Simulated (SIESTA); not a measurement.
**Ti2Rh under changes of volume**

One of the cells (15.239 Å³/atom); the others are scaled copies at fixed shape and fractional positions:

```xyz
3
Lattice="-1.5260 1.5260 4.9080 1.5260 -1.5260 4.9080 1.5260 1.5260 -4.9080" Properties=species:S:1:pos:R:3 pbc="T T T"
Rh    0.0000    0.0000    0.0000
Ti    0.0000    0.0000    3.3219
Ti    0.0000    0.0000    6.4940
```

The cell comes from a database or a generator and needn't be the stable form of this composition.

| Item | Value |
| --- | --- |
| Program | SIESTA 5.4.2 |
| Functional | LDA |
| Potentials or basis | PseudoDojo 0.4 standard (LDA files) |
| Basis | DZP (energy shift 0.003 Ry; two zetas on semicore shells) |
| Grid cutoff | 800 Ry |
| Energy shift | 0.003 Ry |
| k mesh | 12 × 12 × 12 |
| Occupations | fermi-dirac, width 0.05 eV |
| Spin | no spin polarisation |

| volume (Å³/atom) | energy over the lowest point (meV/atom) | pressure (GPa) | largest force (eV/Å) |
| --- | --- | --- | --- |
| 14.324 | 1.34 | 2.9 | 0.248 |
| 14.629 | 0.00 | -1.3 | 0.155 |
| 14.934 | 6.26 | -5.1 | 0.072 |
| 15.239 | 19.35 | -8.5 | 0.003 |
| 15.543 | ? | ? | ? |
| 15.848 | 63.23 | -14.3 | 0.130 |
| 16.153 | 92.75 | -16.6 | 0.182 |

Q: What does the run at 15.543 Å³/atom give?

A: Energy over the lowest point 38.55 meV/atom; pressure -11.5 GPa; largest force 0.072 eV/Å.

Worked out: A Birch-Murnaghan fit of order 3 (a polynomial in V^(-2/3)) to the other rows has its minimum at 14.53 Å³/atom with B0 = V·E''(V) = 199 GPa and B' = 4.4 at fixed shape and positions, which overstates the stiffness. It gives 38.53 meV/atom at 15.543 Å³/atom, against the run's 38.55, and -dE/dV = -11.6 GPa, against -11.5.

Energies are extrapolated to zero smearing.

Caveats: the basis of atomic orbitals isn't converged, which shifts pressures, moduli and gaps.

Run times: 7 timed runs behind this (LDA single point; inputs of 3 atoms) took 3.4 to 4.1 min of wall time each (median 3.9 min), on one thread of Arm Neoverse V2. Launch command of the longest: `siesta Ti2Rh.fdf > Ti2Rh.out 2>&1`. The hosts were shared with other jobs.
